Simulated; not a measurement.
# CHGeSi (quartet): wB97M-V, HSE06, B2PLYP, RPA-PBE over vertical spin and charge gaps and displaced geometries, cc-pVDZ

How well do these functionals follow the top wave-function level for CHGeSi (quartet) over vertical spin and charge gaps and displaced geometries?

The runs use an electronic-structure code, Gaussian basis; cc-pVDZ, all electrons in the functionals, frozen cores in the correlation of double hybrids and RPA.

To be run: wB97M-V, HSE06, B2PLYP, RPA-PBE, at charge 0, quartet; charge 0, doublet; charge 0, sextet; charge 1, triplet; charge 1, quintet; displaced geometry v1; displaced geometry v2 (not every functional at every point).

22 further runs of the same task are left out: 7 that didn't finish, 15 set aside as unsound or not needed. Runs told in other sessions of the task aren't counted.

## 1. What is computed

The geometry is a PBE0/def2-TZVP stationary point (not a proven minimum). No spin-orbit coupling is included. The filled d shell of Ge may be among the frozen orbitals whatever the setting's name suggests.

4 atoms, charge 0, spin multiplicity 4.

Atoms are counted from 1 here; the program's logs count them from 0.

Bond lengths: C1–Si2 1.737 Å, Si2–Ge3 2.247 Å, Si2–H4 1.700 Å, Ge3–H4 1.787 Å. Angles: C1–Si2–Ge3 161.9°, C1–Si2–H4 110.3°, Ge3–Si2–H4 51.6°, Si2–Ge3–H4 48.2°, Si2–H4–Ge3 80.2°.

No dispersion term is added; wB97M-V holds VV10 nonlocal correlation. HSE06 is the plane-wave form.

The geometry shown and the zero of energy belong to the point charge 0, quartet. The yardstick, UCCSD(T), and other wave-function levels (R restricted, U unrestricted, valence and pair active spaces) come from earlier runs.

## 2. wB97M-V, charge 0, quartet

Input file in.yaml:

```yaml
crystal:
  periodic: [false, false, false]
  atoms:
    - {symbol: C, position_ang: [0.000000, 0.201284, 2.951795]}
    - {symbol: Si, position_ang: [0.000000, -0.185302, 1.258644]}
    - {symbol: Ge, position_ang: [0.000000, 0.021187, -0.979275]}
    - {symbol: H, position_ang: [0.000000, 1.237918, 0.329124]}
basis:
  gaussian: {orbitals: cc-pVDZ}
magnetization: {spin_polarized: true, initial_magnetization: 3}
hamiltonian: {xc: {name: wB97M-V}}
output: {orbitals: {seedname: orbitals}}
```

Command:

```sh
> dft run in.yaml --threads 1 --pin off --events-out ev --progress --plain --max-ram 2393MiB
```

Output, shortened:

```text
Functional definition: wB97M-V
  name "wB97M-V"
  cite "Mardirossian & Head-Gordon, J. Chem. Phys. 144, 214110 (2016) doi:10.1063/1.4952647"
  cite "Becke, J. Chem. Phys. 107, 8554 (1997) doi:10.1063/1.475007"
  cite "Vydrov & Van Voorhis, J. Chem. Phys. 133, 244103 (2010) doi:10.1063/1.3521275"
  # Of w^i u^j: cxij and so on, Table III.
[...]
  gx(w, u) = 1 - cx + cx01*u + cx10*w
  gss(w, u) = css00 + css04*u^4 + css10*w + css20*w^2 + css43*w^4*u^3
  gos(w, u) = cos00 + cos10*w + (cos20 + cos21*u)*w^2 + (cos60 + cos61*u)*w^6
[...]
      + integral(e_c_pw_mod_opposite_spin*gos(b97_w_opposite, b97_u_opposite)) + vv10(b, c)
690 factors; integrals over basis functions are off by at most 1.3e-3 eV
201 factors; integrals over basis functions are off by at most 5.8e-6 eV
[...]
mean field -65436.98470307 eV, -2404.7648330567 hartree, gradient 1.9e-5 eV, S^2 3.883484; 2 other end points of the search recorded, 0 dependent functions left out
reference -65436.98473541 eV, -2404.7648342449 hartree; 28, 25 occupied and 36, 39 virtual orbitals, 690 factors
Total energy: -65436.98473541 eV, -2404.7648342449 hartree
```

Run time: 27 s. Hardware: 1 thread of Arm Neoverse V1, shared host; peak memory 0.29 GiB.

From the report: ⟨S²⟩ of the determinant 3.883 (pure quartet: 3.75).

## 3. wB97M-V, charge 0, doublet

in.yaml, as its differences from that of step 2:

```diff
@@ -9,3 +9,3 @@
   gaussian: {orbitals: cc-pVDZ}
-magnetization: {spin_polarized: true, initial_magnetization: 3}
+magnetization: {spin_polarized: true, initial_magnetization: 1}
 hamiltonian: {xc: {name: wB97M-V}}
```

The command is unchanged.

Output, shortened:

```text
Functional definition: wB97M-V
  name "wB97M-V"
  cite "Mardirossian & Head-Gordon, J. Chem. Phys. 144, 214110 (2016) doi:10.1063/1.4952647"
  cite "Becke, J. Chem. Phys. 107, 8554 (1997) doi:10.1063/1.475007"
  cite "Vydrov & Van Voorhis, J. Chem. Phys. 133, 244103 (2010) doi:10.1063/1.3521275"
  # Of w^i u^j: cxij and so on, Table III.
[...]
  gx(w, u) = 1 - cx + cx01*u + cx10*w
  gss(w, u) = css00 + css04*u^4 + css10*w + css20*w^2 + css43*w^4*u^3
  gos(w, u) = cos00 + cos10*w + (cos20 + cos21*u)*w^2 + (cos60 + cos61*u)*w^6
[...]
      + integral(e_c_pw_mod_opposite_spin*gos(b97_w_opposite, b97_u_opposite)) + vv10(b, c)
690 factors; integrals over basis functions are off by at most 1.3e-3 eV
201 factors; integrals over basis functions are off by at most 5.8e-6 eV
[...]
mean field -65437.41546368 eV, -2404.7806632170 hartree, gradient 2.1e-5 eV, S^2 1.239930; 6 other end points of the search recorded, 0 dependent functions left out
reference -65437.41549647 eV, -2404.7806644218 hartree; 27, 26 occupied and 37, 38 virtual orbitals, 690 factors
Total energy: -65437.41549647 eV, -2404.7806644218 hartree
```

Wall time 34 s (1 thread of Arm Neoverse V1, shared host); peak memory 0.29 GiB.

From the report: ⟨S²⟩ of the determinant 1.240 (pure doublet: 0.75).

From charge 0, quartet: -41.6 kJ/mol.

## 4. wB97M-V, charge 0, sextet

in.yaml, as its differences from that of step 3:

```diff
@@ -9,3 +9,3 @@
   gaussian: {orbitals: cc-pVDZ}
-magnetization: {spin_polarized: true, initial_magnetization: 1}
+magnetization: {spin_polarized: true, initial_magnetization: 5}
 hamiltonian: {xc: {name: wB97M-V}}
```

Same command.

Output, shortened:

```text
Functional definition: wB97M-V
  name "wB97M-V"
  cite "Mardirossian & Head-Gordon, J. Chem. Phys. 144, 214110 (2016) doi:10.1063/1.4952647"
  cite "Becke, J. Chem. Phys. 107, 8554 (1997) doi:10.1063/1.475007"
  cite "Vydrov & Van Voorhis, J. Chem. Phys. 133, 244103 (2010) doi:10.1063/1.3521275"
  # Of w^i u^j: cxij and so on, Table III.
[...]
  gx(w, u) = 1 - cx + cx01*u + cx10*w
  gss(w, u) = css00 + css04*u^4 + css10*w + css20*w^2 + css43*w^4*u^3
  gos(w, u) = cos00 + cos10*w + (cos20 + cos21*u)*w^2 + (cos60 + cos61*u)*w^6
[...]
      + integral(e_c_pw_mod_opposite_spin*gos(b97_w_opposite, b97_u_opposite)) + vv10(b, c)
690 factors; integrals over basis functions are off by at most 1.3e-3 eV
201 factors; integrals over basis functions are off by at most 5.8e-6 eV
[...]
mean field -65434.08973327 eV, -2404.6584448785 hartree, gradient 1.7e-5 eV, S^2 8.757689; 3 other end points of the search recorded, 0 dependent functions left out
reference -65434.08976460 eV, -2404.6584460300 hartree; 29, 24 occupied and 35, 40 virtual orbitals, 690 factors
Total energy: -65434.08976460 eV, -2404.6584460300 hartree
```

Wall time 28 s (1 thread of Arm Neoverse V1, shared host); peak memory 0.29 GiB.

From the report: ⟨S²⟩ of the determinant 8.758 (pure sextet: 8.75).

From charge 0, quartet: +279.3 kJ/mol.

## 5. wB97M-V, charge 1, triplet

in.yaml, as its differences from that of step 4:

```diff
@@ -9,3 +9,4 @@
   gaussian: {orbitals: cc-pVDZ}
-magnetization: {spin_polarized: true, initial_magnetization: 5}
+total_charge: 1
+magnetization: {spin_polarized: true, initial_magnetization: 2}
 hamiltonian: {xc: {name: wB97M-V}}
```

Same command.

Output, shortened:

```text
Functional definition: wB97M-V
  name "wB97M-V"
  cite "Mardirossian & Head-Gordon, J. Chem. Phys. 144, 214110 (2016) doi:10.1063/1.4952647"
  cite "Becke, J. Chem. Phys. 107, 8554 (1997) doi:10.1063/1.475007"
  cite "Vydrov & Van Voorhis, J. Chem. Phys. 133, 244103 (2010) doi:10.1063/1.3521275"
  # Of w^i u^j: cxij and so on, Table III.
[...]
  gx(w, u) = 1 - cx + cx01*u + cx10*w
  gss(w, u) = css00 + css04*u^4 + css10*w + css20*w^2 + css43*w^4*u^3
  gos(w, u) = cos00 + cos10*w + (cos20 + cos21*u)*w^2 + (cos60 + cos61*u)*w^6
[...]
      + integral(e_c_pw_mod_opposite_spin*gos(b97_w_opposite, b97_u_opposite)) + vv10(b, c)
690 factors; integrals over basis functions are off by at most 1.3e-3 eV
201 factors; integrals over basis functions are off by at most 5.8e-6 eV
[...]
mean field -65429.22940869 eV, -2404.4798312446 hartree, gradient 1.1e-5 eV, S^2 2.599166; 3 other end points of the search recorded, 0 dependent functions left out
reference -65429.22944220 eV, -2404.4798324762 hartree; 27, 25 occupied and 37, 39 virtual orbitals, 690 factors
Total energy: -65429.22944220 eV, -2404.4798324762 hartree
```

Wall time 39 s (1 thread of Arm Neoverse V1, shared host); peak memory 0.31 GiB.

From the report: ⟨S²⟩ of the determinant 2.599 (pure triplet: 2.00). The determinant of wB97M-V (⟨S²⟩ 2.60) is far from a pure spin state, so its energy mixes those of several spin states; that is harmless only where they are near-degenerate.

From charge 0, quartet: +748.3 kJ/mol.

## 6. wB97M-V, charge 1, quintet

in.yaml, as its differences from that of step 5:

```diff
@@ -10,4 +10,4 @@
 total_charge: 1
-magnetization: {spin_polarized: true, initial_magnetization: 2}
+magnetization: {spin_polarized: true, initial_magnetization: 4}
 hamiltonian: {xc: {name: wB97M-V}}
-output: {orbitals: {seedname: orbitals}}
+output: {forces: true, orbitals: {seedname: orbitals}}
```

Launched as before.

Output, shortened:

```text
Functional definition: wB97M-V
  name "wB97M-V"
  cite "Mardirossian & Head-Gordon, J. Chem. Phys. 144, 214110 (2016) doi:10.1063/1.4952647"
  cite "Becke, J. Chem. Phys. 107, 8554 (1997) doi:10.1063/1.475007"
  cite "Vydrov & Van Voorhis, J. Chem. Phys. 133, 244103 (2010) doi:10.1063/1.3521275"
  # Of w^i u^j: cxij and so on, Table III.
[...]
  gx(w, u) = 1 - cx + cx01*u + cx10*w
  gss(w, u) = css00 + css04*u^4 + css10*w + css20*w^2 + css43*w^4*u^3
  gos(w, u) = cos00 + cos10*w + (cos20 + cos21*u)*w^2 + (cos60 + cos61*u)*w^6
[...]
      + integral(e_c_pw_mod_opposite_spin*gos(b97_w_opposite, b97_u_opposite)) + vv10(b, c)
690 factors; integrals over basis functions are off by at most 1.3e-3 eV
201 factors; integrals over basis functions are off by at most 5.8e-6 eV
[...]
mean field -65428.65563041 eV, -2404.4587452818 hartree, gradient 5.5e-5 eV, S^2 6.013643; 0 other end points of the search recorded, 0 dependent functions left out
[...]
reference -65428.65566305 eV, -2404.4587464815 hartree; 28, 24 occupied and 36, 40 virtual orbitals, 690 factors
Total energy: -65428.65566305 eV, -2404.4587464815 hartree
Atom 0 at     0.000000     0.201284     2.951795 Å, force     0.000000     0.536572     2.245423 eV/Å
Atom 1 at     0.000000    -0.185302     1.258644 Å, force    -0.000000    -0.631737    -1.098932 eV/Å
Atom 2 at     0.000000     0.021187    -0.979275 Å, force    -0.000000    -0.083507    -1.391401 eV/Å
Atom 3 at     0.000000     1.237918     0.329124 Å, force     0.000000     0.178673     0.244910 eV/Å
Dipole moment:    -0.000000    -0.032488     0.390516 e Å
```

Run time: 18 s. Hardware: 1 thread of Arm Neoverse V1, shared host.

From the report: ⟨S²⟩ of the determinant 6.014 (pure quintet: 6.00).

From charge 0, quartet: +803.6 kJ/mol.

## 7. wB97M-V, displaced geometry v1

Input file in.yaml:

```yaml
crystal:
  periodic: [false, false, false]
  atoms:
    - {symbol: C, position_ang: [-0.029400, 0.177876, 2.989098]}
    - {symbol: Si, position_ang: [-0.030233, -0.224853, 1.284794]}
    - {symbol: Ge, position_ang: [0.017731, 0.040946, -0.995738]}
    - {symbol: H, position_ang: [-0.085046, 1.194863, 0.342463]}
basis:
  gaussian: {orbitals: cc-pVDZ}
magnetization: {spin_polarized: true, initial_magnetization: 3}
hamiltonian: {xc: {name: wB97M-V}}
output: {orbitals: {seedname: orbitals}}
```

The command is unchanged.

Output, shortened:

```text
Functional definition: wB97M-V
  name "wB97M-V"
  cite "Mardirossian & Head-Gordon, J. Chem. Phys. 144, 214110 (2016) doi:10.1063/1.4952647"
  cite "Becke, J. Chem. Phys. 107, 8554 (1997) doi:10.1063/1.475007"
  cite "Vydrov & Van Voorhis, J. Chem. Phys. 133, 244103 (2010) doi:10.1063/1.3521275"
  # Of w^i u^j: cxij and so on, Table III.
[...]
  gx(w, u) = 1 - cx + cx01*u + cx10*w
  gss(w, u) = css00 + css04*u^4 + css10*w + css20*w^2 + css43*w^4*u^3
  gos(w, u) = cos00 + cos10*w + (cos20 + cos21*u)*w^2 + (cos60 + cos61*u)*w^6
[...]
      + integral(e_c_pw_mod_opposite_spin*gos(b97_w_opposite, b97_u_opposite)) + vv10(b, c)
690 factors; integrals over basis functions are off by at most 1.3e-3 eV
202 factors; integrals over basis functions are off by at most 6.1e-6 eV
[...]
mean field -65436.98628038 eV, -2404.7648910217 hartree, gradient 1.5e-5 eV, S^2 3.897011; 4 other end points of the search recorded, 0 dependent functions left out
reference -65436.98631278 eV, -2404.7648922122 hartree; 28, 25 occupied and 36, 39 virtual orbitals, 690 factors
Total energy: -65436.98631278 eV, -2404.7648922122 hartree
```

Run time: 32 s. Hardware: 1 thread of Arm Neoverse V1, shared host; peak memory 0.29 GiB.

From the report: ⟨S²⟩ of the determinant 3.897 (pure quartet: 3.75).

From charge 0, quartet: -0.2 kJ/mol.

## 8. wB97M-V, displaced geometry v2

Input file in.yaml:

```yaml
crystal:
  periodic: [false, false, false]
  atoms:
    - {symbol: C, position_ang: [0.097117, 0.215278, 2.946561]}
    - {symbol: Si, position_ang: [-0.067757, -0.162934, 1.265004]}
    - {symbol: Ge, position_ang: [0.008863, 0.011131, -0.981096]}
    - {symbol: H, position_ang: [0.091972, 1.172592, 0.345518]}
basis:
  gaussian: {orbitals: cc-pVDZ}
magnetization: {spin_polarized: true, initial_magnetization: 3}
hamiltonian: {xc: {name: wB97M-V}}
output: {forces: true, orbitals: {seedname: orbitals}}
```

Same command.

Output, shortened:

```text
Functional definition: wB97M-V
  name "wB97M-V"
  cite "Mardirossian & Head-Gordon, J. Chem. Phys. 144, 214110 (2016) doi:10.1063/1.4952647"
  cite "Becke, J. Chem. Phys. 107, 8554 (1997) doi:10.1063/1.475007"
  cite "Vydrov & Van Voorhis, J. Chem. Phys. 133, 244103 (2010) doi:10.1063/1.3521275"
  # Of w^i u^j: cxij and so on, Table III.
[...]
  gx(w, u) = 1 - cx + cx01*u + cx10*w
  gss(w, u) = css00 + css04*u^4 + css10*w + css20*w^2 + css43*w^4*u^3
  gos(w, u) = cos00 + cos10*w + (cos20 + cos21*u)*w^2 + (cos60 + cos61*u)*w^6
[...]
      + integral(e_c_pw_mod_opposite_spin*gos(b97_w_opposite, b97_u_opposite)) + vv10(b, c)
690 factors; integrals over basis functions are off by at most 1.3e-3 eV
202 factors; integrals over basis functions are off by at most 6.4e-6 eV
[...]
mean field -65436.95238593 eV, -2404.7636454236 hartree, gradient 1.2e-5 eV, S^2 3.886311; 4 other end points of the search recorded, 0 dependent functions left out
[...]
reference -65436.95241814 eV, -2404.7636466073 hartree; 28, 25 occupied and 36, 39 virtual orbitals, 690 factors
Total energy: -65436.95241814 eV, -2404.7636466073 hartree
Atom 0 at     0.097117     0.215278     2.946561 Å, force     0.063994     0.147787     0.481361 eV/Å
Atom 1 at    -0.067757    -0.162934     1.265004 Å, force    -0.146238    -0.748510    -0.040487 eV/Å
Atom 2 at     0.008863     0.011131    -0.981096 Å, force     0.001333    -0.146537    -0.255968 eV/Å
Atom 3 at     0.091972     1.172592     0.345518 Å, force     0.080911     0.747260    -0.184907 eV/Å
Dipole moment:    -0.012463    -0.039503    -0.326240 e Å
```

Wall time 30 s (1 thread of Arm Neoverse V1, shared host).

From the report: ⟨S²⟩ of the determinant 3.886 (pure quartet: 3.75).

From charge 0, quartet: +3.1 kJ/mol.

## 9. HSE06, charge 0, quartet

Input file in.yaml:

```yaml
crystal:
  periodic: [false, false, false]
  atoms:
    - {symbol: C, position_ang: [0.000000, 0.201284, 2.951795]}
    - {symbol: Si, position_ang: [0.000000, -0.185302, 1.258644]}
    - {symbol: Ge, position_ang: [0.000000, 0.021187, -0.979275]}
    - {symbol: H, position_ang: [0.000000, 1.237918, 0.329124]}
basis:
  gaussian: {orbitals: cc-pVDZ}
magnetization: {spin_polarized: true, initial_magnetization: 3}
hamiltonian: {xc: {name: HSE06}}
```

Launched as before.

Output, shortened:

```text
Functional definition: HSE06
  name "HSE06"
  cite "Heyd, Scuseria & Ernzerhof, J. Chem. Phys. 118, 8207 (2003) doi:10.1063/1.1564060"
  cite "Krukau, Vydrov, Izmaylov & Scuseria, J. Chem. Phys. 125, 224106 (2006) doi:10.1063/1.2404663"
  cite "Heyd & Scuseria, J. Chem. Phys. 120, 7274 (2004) doi:10.1063/1.1668634"
  cite "Ernzerhof & Perdew, J. Chem. Phys. 109, 3313 (1998) doi:10.1063/1.476928"
  cite "Perdew, Burke & Ernzerhof, Phys. Rev. Lett. 77, 3865 (1996) doi:10.1103/PhysRevLett.77.3865"
  parent pbe
[...]
  # The whole range is PBE's own exchange, as in plane waves. The composition of these papers is wPBEh.
[...]
690 factors; integrals over basis functions are off by at most 1.3e-3 eV
62 factors; integrals over basis functions are off by at most 7.0e-7 eV
[...]
mean field -65429.33913062 eV, -2404.4838634514 hartree, gradient 3.3e-5 eV, S^2 3.873940; 6 other end points of the search recorded, 0 dependent functions left out
reference -65429.33915931 eV, -2404.4838645058 hartree; 28, 25 occupied and 36, 39 virtual orbitals, 690 factors
Total energy: -65429.33915931 eV, -2404.4838645058 hartree
```

Wall time 10 s (1 thread of Arm Neoverse V1, shared host).

From the report: ⟨S²⟩ of the determinant 3.874 (pure quartet: 3.75).

## 10. HSE06, displaced geometry v1

Input file in.yaml:

```yaml
crystal:
  periodic: [false, false, false]
  atoms:
    - {symbol: C, position_ang: [-0.029400, 0.177876, 2.989098]}
    - {symbol: Si, position_ang: [-0.030233, -0.224853, 1.284794]}
    - {symbol: Ge, position_ang: [0.017731, 0.040946, -0.995738]}
    - {symbol: H, position_ang: [-0.085046, 1.194863, 0.342463]}
basis:
  gaussian: {orbitals: cc-pVDZ}
magnetization: {spin_polarized: true, initial_magnetization: 3}
hamiltonian: {xc: {name: HSE06}}
```

The command is unchanged.

Output, shortened:

```text
Functional definition: HSE06
  name "HSE06"
  cite "Heyd, Scuseria & Ernzerhof, J. Chem. Phys. 118, 8207 (2003) doi:10.1063/1.1564060"
  cite "Krukau, Vydrov, Izmaylov & Scuseria, J. Chem. Phys. 125, 224106 (2006) doi:10.1063/1.2404663"
  cite "Heyd & Scuseria, J. Chem. Phys. 120, 7274 (2004) doi:10.1063/1.1668634"
  cite "Ernzerhof & Perdew, J. Chem. Phys. 109, 3313 (1998) doi:10.1063/1.476928"
  cite "Perdew, Burke & Ernzerhof, Phys. Rev. Lett. 77, 3865 (1996) doi:10.1103/PhysRevLett.77.3865"
  parent pbe
[...]
  # The whole range is PBE's own exchange, as in plane waves. The composition of these papers is wPBEh.
[...]
690 factors; integrals over basis functions are off by at most 1.3e-3 eV
61 factors; integrals over basis functions are off by at most 7.2e-7 eV
[...]
mean field -65429.33723352 eV, -2404.4837937342 hartree, gradient 1.3e-5 eV, S^2 3.888000; 5 other end points of the search recorded, 0 dependent functions left out
reference -65429.33726245 eV, -2404.4837947972 hartree; 28, 25 occupied and 36, 39 virtual orbitals, 690 factors
Total energy: -65429.33726245 eV, -2404.4837947972 hartree
```

Run time: 9 s. Hardware: 1 thread of Arm Neoverse V1, shared host.

From the report: ⟨S²⟩ of the determinant 3.888 (pure quartet: 3.75).

From charge 0, quartet: +0.2 kJ/mol.

## 11. B2PLYP, charge 0, quartet

Input file in.yaml:

```yaml
crystal:
  periodic: [false, false, false]
  atoms:
    - {symbol: C, position_ang: [0.000000, 0.201284, 2.951795]}
    - {symbol: Si, position_ang: [0.000000, -0.185302, 1.258644]}
    - {symbol: Ge, position_ang: [0.000000, 0.021187, -0.979275]}
    - {symbol: H, position_ang: [0.000000, 1.237918, 0.329124]}
basis:
  gaussian: {orbitals: cc-pVDZ}
magnetization: {spin_polarized: true, initial_magnetization: 3}
hamiltonian: {xc: {name: B2PLYP}}
correlation: {electrons: outside_noble_gas}
```

Same command.

Output, shortened:

```text
Functional definition: B2PLYP
  name "B2PLYP"
  cite "Grimme, J. Chem. Phys. 124, 034108 (2006) doi:10.1063/1.2148954"
  cite "Becke, Phys. Rev. A 38, 3098 (1988) doi:10.1103/PhysRevA.38.3098"
  cite "Lee, Yang & Parr, Phys. Rev. B 37, 785 (1988) doi:10.1103/PhysRevB.37.785"
[...]
690 factors; integrals over basis functions are off by at most 1.3e-3 eV
[...]
mean field -65422.94053552 eV, -2404.2487194186 hartree, gradient 8.6e-6 eV, S^2 3.975969; 2 other end points of the search recorded, 0 dependent functions left out
20 core orbitals not correlated: weight in the atoms' cores, before any rotation towards them, 0.999 or more for the frozen orbitals, at most 0.000 for the correlated occupied ones
reference -65422.94066141 eV, -2404.2487240451 hartree; 8, 5 occupied and 36, 39 virtual orbitals, 690 factors
second order -8.29480719 eV of doubles, -0.00000000 eV of singles
Total energy: -65425.18025936 eV, -2404.3310277514 hartree
```

It took 5.5 s on 1 thread of Arm Neoverse V1, shared host.

From the report: ⟨S²⟩ of the determinant 3.976 (pure quartet: 3.75).

## 12. B2PLYP, charge 0, doublet

in.yaml, as its differences from that of step 11:

```diff
@@ -9,3 +9,3 @@
   gaussian: {orbitals: cc-pVDZ}
-magnetization: {spin_polarized: true, initial_magnetization: 3}
+magnetization: {spin_polarized: true, initial_magnetization: 1}
 hamiltonian: {xc: {name: B2PLYP}}
```

The command is unchanged.

Output, shortened:

```text
Functional definition: B2PLYP
  name "B2PLYP"
  cite "Grimme, J. Chem. Phys. 124, 034108 (2006) doi:10.1063/1.2148954"
  cite "Becke, Phys. Rev. A 38, 3098 (1988) doi:10.1103/PhysRevA.38.3098"
  cite "Lee, Yang & Parr, Phys. Rev. B 37, 785 (1988) doi:10.1103/PhysRevB.37.785"
[...]
690 factors; integrals over basis functions are off by at most 1.3e-3 eV
[...]
mean field -65423.08357421 eV, -2404.2539759933 hartree, gradient 2.4e-6 eV, S^2 1.314905; 15 other end points of the search recorded, 0 dependent functions left out
20 core orbitals not correlated: weight in the atoms' cores, before any rotation towards them, 0.999 or more for the frozen orbitals, at most 0.000 for the correlated occupied ones
reference -65423.08369733 eV, -2404.2539805180 hartree; 7, 6 occupied and 37, 38 virtual orbitals, 690 factors
second order -9.21377161 eV of doubles, -0.00000000 eV of singles
Total energy: -65425.57141566 eV, -2404.3454024806 hartree
```

Wall time 31 s (1 thread of Arm Neoverse V1, shared host).

From the report: ⟨S²⟩ of the determinant 1.315 (pure doublet: 0.75). The determinant of B2PLYP (⟨S²⟩ 1.31) is far from a pure spin state, so its energy mixes those of several spin states; that is harmless only where they are near-degenerate.

From charge 0, quartet: -37.7 kJ/mol.

[end of part 1 of 2]
